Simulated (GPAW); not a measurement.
Runs of GPAW 26.7.0 on IrRu. It takes space group P-6m2 (No. 187, hexagonal). The conventional cell has a = 2.725 Å, b = 2.725 Å, c = 4.331 Å, α = 90.00°, β = 90.00°, γ = 120.00°. Ir (site symmetry -6m2) has 6 Ru at 2.68 Å and 6 Ir at 2.72 Å as nearest neighbours. Ru (site symmetry -6m2) is surrounded by 6 Ir at 2.68 Å and 6 Ru at 2.72 Å. The cell comes from a database or a generator and needn't be the stable form of this composition.

```csv
task,level,potentials or basis,spin,k mesh,band path,band points,spin axis theta (degrees),spin axis phi (degrees),soc after scf,gap on the mesh (eV),pressure (GPa)
single point,PBEsol,"PAW data sets generated in the run's folder for this functional, pw",off,11 × 11 × 6,-,-,-,-,-,none,-7.0
single point,PW91,"PAW data sets generated in the run's folder for this functional, pw",off,11 × 11 × 6,-,-,-,-,-,none,4.7
single point,PBE,"GPAW PAW data sets (gpaw-data 1.2.1), pw",off,11 × 11 × 6,-,-,-,-,-,none,4.1
single point,AM05,"PAW data sets generated in the run's folder for this functional, pw",off,11 × 11 × 6,-,-,-,-,-,none,(b)
band structure,PBEsol,"PAW data sets generated in the run's folder for this functional, pw",off,11 × 11 × 6,"GMKGALHA,LM,KH",80,-,-,-,-,-7.0
single point,vdW-DF2,"GPAW PAW data sets (gpaw-data 1.2.1), pw",off,11 × 11 × 6,-,-,-,-,-,none,-
band structure,PBEsol,"PAW data sets generated in the run's folder for this functional, pw",off,9 × 9 × 5,"GMKGALHA,LM,KH",80,-,-,-,-,(a)
band structure,PBEsol,"PAW data sets generated in the run's folder for this functional, pw","SOC, no magnetisation",11 × 11 × 6,"GMKGALHA,LM,KH",80,0,0,second variation,-,-7.0
single point,LDA,"the program's PAW data sets (release 1.2.1) made for this functional, pw",off,11 × 11 × 6,-,-,-,-,-,none,-13.7
single point,vdW-DF-cx,"GPAW PAW data sets (gpaw-data 1.2.1), pw",off,11 × 11 × 6,-,-,-,-,-,none,-
```

Alike in all rows: cell as given; cutoff (eV) 600; smearing fermi-dirac 0.05 eV.

Fill in the values left out.

(a) -6.5; (b) -9.3.

Caveats: spin-orbit coupling is left out, which moves the levels of the heavy elements (some runs); the PAW data sets were made with another functional, which shifts forces and pressure a little (some runs); spin-orbit coupling was added after a scalar SCF, so levels and gaps hold it while energy, forces, pressure and moments don't (some runs); this program's spin-orbit splittings come out too wide for heavy elements (some runs).

A k mesh can miss the band edges, and rows without SOC leave out spin-orbit coupling on Ir, Ru.

A gap of «none» marks a metal or a gap under the smearing width.

Timing: 10 timed runs behind this (inputs of 2 atoms) took 24 to 47 s of wall time each (median 28 s), on one thread of Arm Neoverse V2. Of these: vdW-DF-cx single point, 24 s; LDA single point, 25 s; vdW-DF2 single point, 26 s; PBEsol single point, 28 s; PW91 single point, 29 s; PBEsol band structure (3 runs), 37 to 47 s each. The times give a sense of scale, and aren't a controlled comparison. The hosts were shared with other jobs, which can slow a run.
